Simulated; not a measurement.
**WSe₂: a line through an energy map**

One line of a two-coordinate grid on WSe2 (P-3m1, No. 164; 6 atoms in the cell): amplitude of mode 11 (246 cm⁻¹) is varied, at amplitude of mode 4 (14 cm⁻¹) = −0.6 Å.

Computed with an electronic-structure code (DFT PBEsol, scalar-relativistic, plane waves, PAW, unless a step's input says otherwise).

2 further runs of the same task are left out: 2 set aside as unsound or not needed.

## (1) The starting structure

It takes space group P-3m1 (No. 164, trigonal). The conventional cell has a = 3.271 Å, b = 3.271 Å, c = 23.987 Å, α = 90.00°, β = 90.00°, γ = 120.00°. W (site symmetry 3m) is surrounded by 6 Se at 2.52 Å. Se (site symmetry 3m) is surrounded by 3 W at 2.52 Å.

Structure file:

```xyz
6
Lattice="3.2706 0.0000 0.0000 -1.6353 2.8324 0.0000 0.0000 0.0000 23.9870" Properties=species:S:1:pos:R:3 pbc="T T T"
W     1.6353    0.9441    3.3011
W     0.0000    1.8883   20.6859
Se    0.0000    1.8883    4.9735
Se    1.6353    0.9441   22.3605
Se    0.0000    1.8883    1.6265
Se    1.6353    0.9441   19.0135
```

It goes back to an entry of the Materials Project, which need not be the stable form.

This cell was relaxed beforehand with the same method: volume 37.03 Å³/atom, gap on the mesh 1.50 eV.

## (2) What is varied

The energy is mapped over two normal modes frozen in (zone-centre modes of the cell shown).

First coordinate, amplitude of mode 4 (14 cm⁻¹), largest displacement: 7 values from −0.6 Å. Second coordinate, amplitude of mode 11 (246 cm⁻¹), largest displacement: 7 values from −0.06 Å.

Nothing else is relaxed (the cell and all other modes fixed). Energies count from the relaxed high-symmetry cell. Points are written as (first, second).

The modes come from a phonon run on the reference cell, made beforehand.

Displacement patterns for an amplitude of 1 (Å):

| atom | x1 | y1 | z1 | x2 | y2 | z2 |
| --- | --- | --- | --- | --- | --- | --- |
| W1 | 0.992 | 0.000 | 0.000 | 0.852 | 0.000 | 0.000 |
| W2 | -0.992 | 0.000 | 0.000 | 0.001 | 0.000 | 0.000 |
| Se3 | 1.000 | 0.000 | 0.000 | -1.000 | 0.000 | 0.000 |
| Se4 | -0.981 | 0.000 | 0.000 | 0.000 | 0.000 | 0.000 |
| Se5 | 0.981 | 0.000 | 0.000 | -0.983 | 0.000 | 0.000 |
| Se6 | -1.000 | 0.000 | 0.000 | -0.001 | 0.000 | 0.000 |

## (3) The run at (−0.6 Å, −0.06 Å)

input.yaml reads:

```yaml
crystal:
  lattice:
    - [3.2705808386, 0.0, 0.0]
    - [-1.6352904193, 2.8324060913, 0.0]
    - [0.0, 0.0, 23.9869951139]
  atoms:
    - { symbol: W, position: [0.4691262575, 0.3333333333, 0.1376221416] }
    - { symbol: W, position: [0.5152348867, 0.6666666667, 0.8623778584] }
    - { symbol: Se, position: [0.1682250463, 0.6666666667, 0.2073407565] }
    - { symbol: Se, position: [0.8466647845, 0.3333333333, 0.9321940382] }
    - { symbol: Se, position: [0.1713801723, 0.6666666667, 0.0678059618] }
    - { symbol: Se, position: [0.8501363645, 0.3333333333, 0.7926592435] }
basis:
  ecutwfc: 420
kpoints:
  mp_grid: { grid: [9, 9, 2] }
hamiltonian:
  xc: pbesol
  pseudopotentials: { kind: paw, paw: { folder: soft_1 } }
scf:
  occupations: { method: gaussian, width: 0.05 }
output:
  forces: true
  stress: true
  eigenvalues: true
```

On the command line:

```
> dft run input.yaml --threads 2 --pin off --max-ram 4096MiB --backend cpu --events-out ev --progress --plain --runs-dir out
```

Standard output, shortened:

```text
Warning: <dir> the record states the generating functional pbe (its physics header spells it `PBE`), which answers neither for hamiltonian.xc's functional nor for the pbesol family's — results may be inconsistent (PPs are generated against a specific XC)
[...]
Warning: RAYON_NUM_THREADS=2 ignored (pool sized by the plan → 2); use --threads N
[...]
Pseudopotentials: kind: paw
Pseudopotential: W, paw, valence charge 14, recommended cutoff 420 eV (normal), <dir>
Pseudopotential: Se, paw, valence charge 16, recommended cutoff 420 eV (normal), <dir>
Functional definition: PBEsol
[...]
Crystal: 6 atoms, lattice volume = 222.206 Å³
Basis set: ecut = 420 eV, 4449 PW (Γ), exchange–correlation on 48×48×324 points (8 copies of the dense FFT grid, shifted against one another)
[...]
SCF iter  12: F=-42215.385361 eV  HF=-42215.385361 eV  |F-HF|=2.13e-8  |Δ(HF+E_count)|=   4.22e-8  Δρ=1.77e-6  dr2=4.25e-8  ethr=1.09e-10  ⟨swp⟩=5.4  Hψ=14949  notcnv=0
[...]
SCF converged after 12 iterations
Free energy (F): -42215.385361 eV
[...]
E sigma→0 (E₀):  -42215.385361 eV
Fermi energy:    5.077686 eV
[...]
--- Forces (eV/Å), atoms counted from 1 ---
  atom   1  W      2.11553343    -0.05243145     0.03389413
  atom   2  W     -0.03594279    -0.01916004    -0.01366089
  atom   3  Se    -1.00837030     0.02784481     0.13534217
  atom   4  Se     0.02086417    -0.05134497    -0.13848148
  atom   5  Se    -1.05227276     0.09582147    -0.01215450
  atom   6  Se    -0.03981291    -0.00072990    -0.00485274
[...]
--- Stress (GPa, compression-positive) ---
        0.101662      -0.590530       0.389214
       -0.590530       0.234974       0.195863
        0.389214       0.195863       0.764011
  P = ⅓ Tr σ = 0.3669 GPa (3.669 kbar)
--- Band table (eV; the first three rows and the last of 82) ---
[...]
```

It took 1.8 min on 2 threads of Arm Neoverse N1, shared host; peak memory 0.92 GiB.

Energy on the map's scale: 174 meV.

## (4) Changed: ecutwfc 500 eV

Edit input.yaml of step 3 so:

```diff
@@ -13,3 +13,3 @@
 basis:
-  ecutwfc: 420
+  ecutwfc: "500 eV"
 kpoints:
@@ -23,3 +23,3 @@
   forces: true
+  eigenvalues: true
   stress: true
-  eigenvalues: true
```

On the command line:

```
> dft run input.yaml --threads 2 --pin off --max-ram 4096MiB --backend cpu --events-out ev --progress --plain --runs-dir out
```

Standard output:

```text
Warning: <dir> the record states the generating functional pbe (its physics header spells it `PBE`), which answers neither for hamiltonian.xc's functional nor for the pbesol family's — results may be inconsistent (PPs are generated against a specific XC)
Warning: <dir> the record states the generating functional pbe (its physics header spells it `PBE`), which answers neither for hamiltonian.xc's functional nor for the pbesol family's — results may be inconsistent (PPs are generated against a specific XC)
Warning: RAYON_NUM_THREADS=2 ignored (pool sized by the plan → 2); use --threads N
Engine: dft, aarch64-unknown-linux-gnu
[... 4 set-up lines as earlier in the session ...]
  exchange = pbesol_x
  correlation = pbesol_c
Crystal: 6 atoms, lattice volume = 222.206 Å³
Basis set: ecut = 500 eV, 5565 PW (Γ), exchange–correlation on 48×48×360 points (8 copies of the dense FFT grid, shifted against one another)
Bands: 56, of which v1, the nominal top of the filled ones, is band 46 counted from 1 (45 counted from 0)
Symmetry: 1 space group operations
Space group: P1 (ITA 1), of the structure as read, at distance tolerance 6.1e-5 Å
k-points: 82 of 162 (time reversal used)
Non-local potential: W, projectors of the file, l = 0: 3, l = 1: 2, l = 2: 2, l = 3: 1
Non-local potential: Se, projectors of the file, l = 0: 2, l = 1: 2, l = 2: 3, l = 3: 1
PAW form: soft (Blöchl's): semilocal exchange-correlation on the pseudo side does not see the compensation charge
PAW frozen core: W, regenerated for the run's functional, and the local potential with it (the file was generated under x = pbe(κ = 0.804, μ = 0.2195149727645171), c = pbe(β = 0.06672455060314922))
PAW frozen core: Se, regenerated for the run's functional, and the local potential with it (the file was generated under x = pbe(κ = 0.804, μ = 0.2195149727645171), c = pbe(β = 0.06672455060314922))
PAW one-centre angular grid: W, 590 points (default); XC on 64 Gauss nodes
PAW one-centre angular grid: Se, 590 points (default); XC on 64 Gauss nodes
Initial density: superposition of atomic densities (neutral atoms: chi_scale 0, normalization atom)
Initial wavefunctions: pseudopotential atomic-orbital guess
Functional: x = pbesol(κ = 0.804, μ = 0.12345679012345678), c = pbesol(β = 0.046)
iter 1 solved again at ethr=2.55e-3 eV; its pass at ethr=3.10e-3 eV (dr2=2.35e0 eV) is discarded
SCF iter   1: F=—  HF=-42216.085099 eV  |F-HF|=—  |Δ(HF+E_count)|=         —  Δρ=2.52e-2  dr2=2.39e0  ethr=2.55e-3  ⟨swp⟩=1.0  Hψ=25169  notcnv=0
preconditioner: auto → Resta (q_TF=auto, 2.355 Å⁻¹)  ε∞=3.7  [insulator: Δε(μ)=1.425 eV  Ē_g=9.143 eV  σ=0.050 eV  W_gap=1.00  n_scr=58 (ndim 8)  ℏωp=14.9 eV  f_vac=0.452  D(μ)=0.00/eV (n_scr^D=0)  ε∞_Penn≈3.7  vacuum switching on, ρ_ref=6.1e-3 e/Å³]
SCF iter   2: F=—  HF=-42215.539934 eV  |F-HF|=—  |Δ(HF+E_count)|=   5.45e-1  Δρ=1.40e-2  dr2=4.82e-1  ethr=2.55e-3  ⟨swp⟩=2.8  Hψ=7930  notcnv=0  defer=42
SCF iter   3: F=—  HF=-42215.415254 eV  |F-HF|=—  |Δ(HF+E_count)|=   1.25e-1  Δρ=4.97e-3  dr2=1.93e-1  ethr=5.23e-4  ⟨swp⟩=3.0  Hψ=7960  notcnv=0  defer=84
SCF iter   4: F=—  HF=-42215.388902 eV  |F-HF|=—  |Δ(HF+E_count)|=   2.64e-2  Δρ=1.72e-3  dr2=1.01e-2  ethr=2.10e-4  ⟨swp⟩=2.5  Hψ=6432  notcnv=0  defer=208
SCF iter   5: F=—  HF=-42215.389213 eV  |F-HF|=—  |Δ(HF+E_count)|=   3.11e-4  Δρ=4.90e-4  dr2=1.32e-3  ethr=1.09e-5  ⟨swp⟩=3.2  Hψ=10128  notcnv=0  defer=210
SCF iter   6: F=—  HF=-42215.389582 eV  |F-HF|=—  |Δ(HF+E_count)|=   3.69e-4  Δρ=2.84e-4  dr2=8.07e-4  ethr=1.43e-6  ⟨swp⟩=2.0  Hψ=7990  notcnv=0  defer=128
automatic band count: iteration 6 solves 55 bands in place of 56: the levels show a gap, and the empty bands left out lie too high to hold charge; the band table lists the bands solved (type scf.n_extra_bands for more)
SCF iter   7: F=—  HF=-42215.389673 eV  |F-HF|=—  |Δ(HF+E_count)|=   9.06e-5  Δρ=1.32e-4  dr2=2.54e-4  ethr=8.77e-7  ⟨swp⟩=2.0  Hψ=5252  notcnv=0  defer=128
SCF iter   8: F=—  HF=-42215.389678 eV  |F-HF|=—  |Δ(HF+E_count)|=   4.44e-6  Δρ=5.01e-5  dr2=2.29e-5  ethr=2.77e-7  ⟨swp⟩=2.0  Hψ=4839  notcnv=0  defer=128
SCF iter   9: F=—  HF=-42215.389725 eV  |F-HF|=—  |Δ(HF+E_count)|=   4.74e-5  Δρ=2.60e-5  dr2=5.71e-6  ethr=2.49e-8  ⟨swp⟩=2.0  Hψ=5603  notcnv=0  defer=128
SCF iter  10: F=—  HF=-42215.389725 eV  |F-HF|=—  |Δ(HF+E_count)|=   2.85e-7  Δρ=1.23e-5  dr2=8.35e-7  ethr=6.21e-9  ⟨swp⟩=2.0  Hψ=5504  notcnv=0  defer=128
SCF iter  11: F=-42215.389725 eV  HF=-42215.389725 eV  |F-HF|=1.88e-8  |Δ(HF+E_count)|=   8.11e-8  Δρ=3.55e-6  dr2=7.74e-8  ethr=1.09e-10  ⟨swp⟩=11.4  Hψ=20575  notcnv=0
SCF 1 converged in 11 iterations: F = -42215.389725 eV  dr2 = 7.74e-8
SCF converged after 11 iterations
Free energy (F): -42215.389725 eV
Harris-Foulkes:  -42215.389725 eV  (|F-HF|=1.88e-8)
Internal energy: -42215.389725 eV  (E = F + TS)
E sigma→0 (E₀):  -42215.389725 eV
Fermi energy:    5.077527 eV
--- Per-component energies (eV) ---
  E_band       = -2450.332589
  E_kinetic    = 1291.240807
  E_local      = -88107.320594  (includes V_loc(G=0)·N_el)
  E_nonlocal   = -1455.470960
  E_hartree    = 43866.418010
  E_xc         = -872.060751
  E_vxc        = -826.212971  (∫ρ·V_xc dr)
  E_paw        = -25247.563514  (= ΣΔE_a)
  E_vpaw       = -1085.372044  (= ΣTr[D̂ρ^β])
  E_aug_tail   = 0.000097  (compensation charges beyond the density's cutoff)
  E_ewald      = 28304.889658
  E_core_change = 4.477523  (= ΣΔE_core)
  E_smearing   = -0.000000  (= −TS)
  E_closure    = -0.000000  (closes the sum)
  Σ components = -42215.389725   (vs F -42215.389725, Δ=0.00e0)
--- Forces (eV/Å), atoms counted from 1 ---
  atom   1  W      2.11572056    -0.05252022     0.03383079
  atom   2  W     -0.03594167    -0.01915599    -0.01373970
  atom   3  Se    -1.00845883     0.02788429     0.13442902
  atom   4  Se     0.02087323    -0.05133941    -0.13930020
  atom   5  Se    -1.05237200     0.09586120    -0.01125090
  atom   6  Se    -0.03981857    -0.00073078    -0.00399732
  max |Σ_I F_I| component: 2.83e-5 eV/Å
--- Stress (GPa, compression-positive) ---
        0.097263      -0.590635       0.389231
       -0.590635       0.230556       0.195829
        0.389230       0.195829       0.759741
  P = ⅓ Tr σ = 0.3625 GPa (3.625 kbar)
--- Band table (eV; the first three rows and the last of 82) ---
  k-point 0: bands = ["-69.5933", "-69.5931", "-43.2545", "-43.2515", "-43.2454", "-43.2441", "-43.2434", "-43.2428", "-43.2359", "-43.2358", "-43.2271", "-43.2192", "-43.2161", "-43.2157", "-43.2125", "-43.2108", "-43.2052", "-43.2042", "-43.2025", "-43.2023", "-43.1944", "-43.1885", "-33.8755", "-33.8662", "-33.7239", "-33.7088", "-33.7082", "-33.6951", "-10.6657", "-10.5554", "-9.4052", "-9.2252", "-2.3086", "-1.7939", "1.4533", "1.8746", "1.9716", "1.9718", "2.0887", "2.5534", "2.7436", "3.1307", "3.1352", "3.6076", "3.6967", "4.3731", "6.8048", "7.2233", "7.3514", "7.3665", "7.5380", "7.5458", "7.7019", "7.8865", "8.7972"]
  k-point 1: bands = ["-69.5933", "-69.5931", "-43.2545", "-43.2515", "-43.2454", "-43.2441", "-43.2434", "-43.2428", "-43.2359", "-43.2358", "-43.2271", "-43.2192", "-43.2161", "-43.2157", "-43.2125", "-43.2108", "-43.2052", "-43.2042", "-43.2025", "-43.2023", "-43.1944", "-43.1885", "-33.8755", "-33.8662", "-33.7239", "-33.7088", "-33.7082", "-33.6951", "-10.6657", "-10.5554", "-9.4052", "-9.2252", "-2.3086", "-1.7939", "1.4533", "1.8746", "1.9716", "1.9718", "2.0887", "2.5534", "2.7436", "3.1307", "3.1352", "3.6076", "3.6967", "4.3731", "6.8048", "7.2233", "7.3514", "7.3665", "7.5380", "7.5458", "7.7020", "7.8865", "8.8615"]
  k-point 2: bands = ["-69.5920", "-69.5918", "-43.2543", "-43.2512", "-43.2452", "-43.2440", "-43.2429", "-43.2425", "-43.2359", "-43.2353", "-43.2272", "-43.2193", "-43.2163", "-43.2159", "-43.2127", "-43.2105", "-43.2053", "-43.2039", "-43.2028", "-43.2024", "-43.1941", "-43.1883", "-33.8694", "-33.8601", "-33.7475", "-33.7382", "-33.7157", "-33.7085", "-10.4751", "-10.3648", "-9.3054", "-9.1331", "-2.0688", "-1.5529", "1.2080", "1.4102", "1.4302", "1.9571", "2.1561", "2.1774", "2.6765", "2.8243", "3.1532", "3.4018", "3.6922", "4.1836", "6.7086", "6.7362", "6.9355", "7.0455", "7.2886", "7.3330", "7.6709", "7.9354", "9.2083"]
  k-point 81: bands = ["-69.5830", "-69.5829", "-43.2541", "-43.2479", "-43.2451", "-43.2432", "-43.2401", "-43.2390", "-43.2355", "-43.2319", "-43.2279", "-43.2201", "-43.2177", "-43.2164", "-43.2133", "-43.2090", "-43.2062", "-43.2040", "-43.2032", "-43.2021", "-43.1925", "-43.1864", "-33.9255", "-33.9135", "-33.8288", "-33.8179", "-33.7877", "-33.7770", "-8.8484", "-8.7445", "-8.4351", "-8.3293", "-1.5952", "-1.5198", "-0.6956", "-0.5410", "-0.1298", "0.0902", "0.9283", "1.1156", "2.0239", "2.2394", "2.3094", "2.7951", "3.5976", "3.7452", "6.2540", "6.6245", "6.9802", "7.0566", "7.3921", "7.7507", "8.5310", "8.8780", "9.8586"]
```

It took 2.1 min on 2 threads of Arm Neoverse N1, shared host; peak memory 1.1 GiB.

| run | ending | energy change | pressure (GPa) | gap (eV) | force (eV/Å) | cycles | time |
| --- | --- | --- | --- | --- | --- | --- | --- |
| step 3 | converged | 0 | 0.4 | 1.41 | 2.12 | 12 | 1.8 min |
| variant | converged | -0.7 meV/atom | 0.4 | 1.41 | 2.12 | 11 | 2.1 min |

Changing the cutoff moves the energy by -0.7 meV/atom. More plane waves (500 against 420 eV) lower the energy, so the reference carries about that much basis error.

## (5) The run at (−0.6 Å, −0.04 Å)

input.yaml reads:

```yaml
crystal:
  lattice:
    - [3.2705808386, 0.0, 0.0]
    - [-1.6352904193, 2.8324060913, 0.0]
    - [0.0, 0.0, 23.9869951139]
  atoms:
    - { symbol: W, position: [0.4743340028, 0.3333333333, 0.1376221416] }
    - { symbol: W, position: [0.5152400933, 0.6666666667, 0.8623778584] }
    - { symbol: Se, position: [0.1621099245, 0.6666666667, 0.2073407565] }
    - { symbol: Se, position: [0.8466639686, 0.3333333333, 0.9321940382] }
    - { symbol: Se, position: [0.1653660027, 0.6666666667, 0.0678059618] }
    - { symbol: Se, position: [0.850131016, 0.3333333333, 0.7926592435] }
basis:
  ecutwfc: 420
kpoints:
  mp_grid: { grid: [9, 9, 2] }
hamiltonian:
  xc: pbesol
  pseudopotentials: { kind: paw, paw: { folder: soft_1 } }
scf:
  occupations: { method: gaussian, width: 0.05 }
output:
  forces: true
  stress: true
  eigenvalues: true
```

On the command line:

```
> dft run input.yaml --threads 2 --pin off --max-ram 4096MiB --backend cpu --events-out ev --progress --plain --runs-dir out
```

Standard output, shortened:

```text
Warning: <dir> the record states the generating functional pbe (its physics header spells it `PBE`), which answers neither for hamiltonian.xc's functional nor for the pbesol family's — results may be inconsistent (PPs are generated against a specific XC)
[...]
Warning: RAYON_NUM_THREADS=2 ignored (pool sized by the plan → 2); use --threads N
[...]
[... 4 set-up lines as earlier in the session ...]
[...]
--- Forces (eV/Å), atoms counted from 1 ---
  atom   1  W      1.42854731    -0.01289337     0.02805724
  atom   2  W     -0.03576521    -0.01939155    -0.01363325
  atom   3  Se    -0.66221132     0.01086263     0.06003787
  atom   4  Se     0.02091744    -0.05186056    -0.13954056
  atom   5  Se    -0.71177339     0.07398972     0.06988714
  atom   6  Se    -0.03971193    -0.00070783    -0.00479206
[...]
--- Stress (GPa, compression-positive) ---
        0.048409      -0.387521       0.393828
       -0.387521       0.169335       0.204551
        0.393828       0.204551       0.577210
  P = ⅓ Tr σ = 0.2650 GPa (2.650 kbar)
--- Band table (eV; the first three rows and the last of 82) ---
[...]
```

Run time: 94 s. Hardware: 2 threads of Arm Neoverse N1, shared host; peak memory 0.92 GiB.

That is 109 meV from the zero.

## (6) Grid point (−0.6 Å, −0.02 Å)

input.yaml reads:

```yaml
crystal:
  lattice:
    - [3.2705808386, 0.0, 0.0]
    - [-1.6352904193, 2.8324060913, 0.0]
    - [0.0, 0.0, 23.9869951139]
  atoms:
    - { symbol: W, position: [0.479541748, 0.3333333333, 0.1376221416] }
    - { symbol: W, position: [0.5152453, 0.6666666667, 0.8623778584] }
    - { symbol: Se, position: [0.1559948028, 0.6666666667, 0.2073407565] }
    - { symbol: Se, position: [0.8466631527, 0.3333333333, 0.9321940382] }
    - { symbol: Se, position: [0.159351833, 0.6666666667, 0.0678059618] }
    - { symbol: Se, position: [0.8501256675, 0.3333333333, 0.7926592435] }
basis:
  ecutwfc: 420
kpoints:
  mp_grid: { grid: [9, 9, 2] }
hamiltonian:
  xc: pbesol
  pseudopotentials: { kind: paw, paw: { folder: soft_1 } }
scf:
  occupations: { method: gaussian, width: 0.05 }
output:
  forces: true
  stress: true
  eigenvalues: true
```

On the command line:

```
> dft run input.yaml --threads 2 --pin off --max-ram 4096MiB --backend cpu --events-out ev --progress --plain --runs-dir out
```

Standard output, shortened:

```text
[...]
SCF converged after 11 iterations
Free energy (F): -42215.488419 eV
[...]
E sigma→0 (E₀):  -42215.488419 eV
Fermi energy:    5.103856 eV
[...]
--- Forces (eV/Å), atoms counted from 1 ---
  atom   1  W      0.73388662     0.01111855     0.02119527
  atom   2  W     -0.03557296    -0.01962097    -0.01353190
  atom   3  Se    -0.31226261     0.00184165     0.01648604
  atom   4  Se     0.02094674    -0.05231676    -0.14063588
  atom   5  Se    -0.36736810     0.05966030     0.12110233
  atom   6  Se    -0.03962953    -0.00068284    -0.00463564
[...]
--- Stress (GPa, compression-positive) ---
        0.016065      -0.187439       0.398422
       -0.187439       0.129975       0.213540
        0.398421       0.213540       0.465230
  P = ⅓ Tr σ = 0.2038 GPa (2.038 kbar)
--- Band table (eV; the first three rows and the last of 82) ---
[...]
```

It took 94 s on 2 threads of Arm Neoverse N1, shared host; peak memory 0.92 GiB.

That is 71 meV from the zero.

## (7) Changing settings: xc pbe, ecutwfc left out

Edit input.yaml of step 6 so:

```diff
@@ -12,4 +12,2 @@
     - { symbol: Se, position: [0.8501256675, 0.3333333333, 0.7926592435] }
-basis:
-  ecutwfc: 420
 kpoints:
@@ -17,3 +15,3 @@
 hamiltonian:
-  xc: pbesol
+  xc: pbe
   pseudopotentials: { kind: paw, paw: { folder: soft_1 } }
@@ -23,3 +21,3 @@
   forces: true
+  eigenvalues: true
   stress: true
-  eigenvalues: true
```

On the command line:

```
> dft run input.yaml --threads 2 --pin off --max-ram 4096MiB --backend cpu --events-out ev --progress --plain --runs-dir out
```

Standard output, shortened:

```text
Warning: RAYON_NUM_THREADS=2 ignored (pool sized by the plan → 2); use --threads N
[...]
[... 3 set-up lines as earlier in the session ...]
Functional definition: PBE
[...]
Crystal: 6 atoms, lattice volume = 222.206 Å³
[...]
  atom   3  Se    -0.31758153     0.00198723     0.44640067
  atom   4  Se     0.02044076    -0.05805371     0.17493930
  atom   5  Se    -0.37297546     0.06565915    -0.19482637
  atom   6  Se    -0.04049720    -0.00068608    -0.43431871
[...]
--- Stress (GPa, compression-positive) ---
        2.722167      -0.196024       0.403059
       -0.196024       2.840558       0.225047
        0.403059       0.225047       2.825519
  P = ⅓ Tr σ = 2.7961 GPa (27.961 kbar)
--- Band table (eV; the first three rows and the last of 82) ---
[...]
```

Wall time 98 s (2 threads of Arm Neoverse N1, shared host); peak memory 0.92 GiB.

| run | ending | energy change | pressure (GPa) | gap (eV) | force (eV/Å) | cycles | time |
| --- | --- | --- | --- | --- | --- | --- | --- |
| step 6 | converged | - | 0.2 | 1.45 | 0.73 | 11 | 94 s |
| variant | converged | not comparable | 2.8 | 1.47 | 0.75 | 11 | 98 s |

A change of functional puts the total energy on another scale; the pressure goes from 0.2 to 2.8 GPa and the gap on the mesh goes from 1.45 to 1.47 eV. At this fixed cell a higher pressure means that this functional prefers a larger volume than the reference.

(Continued in part 2 of 3.)
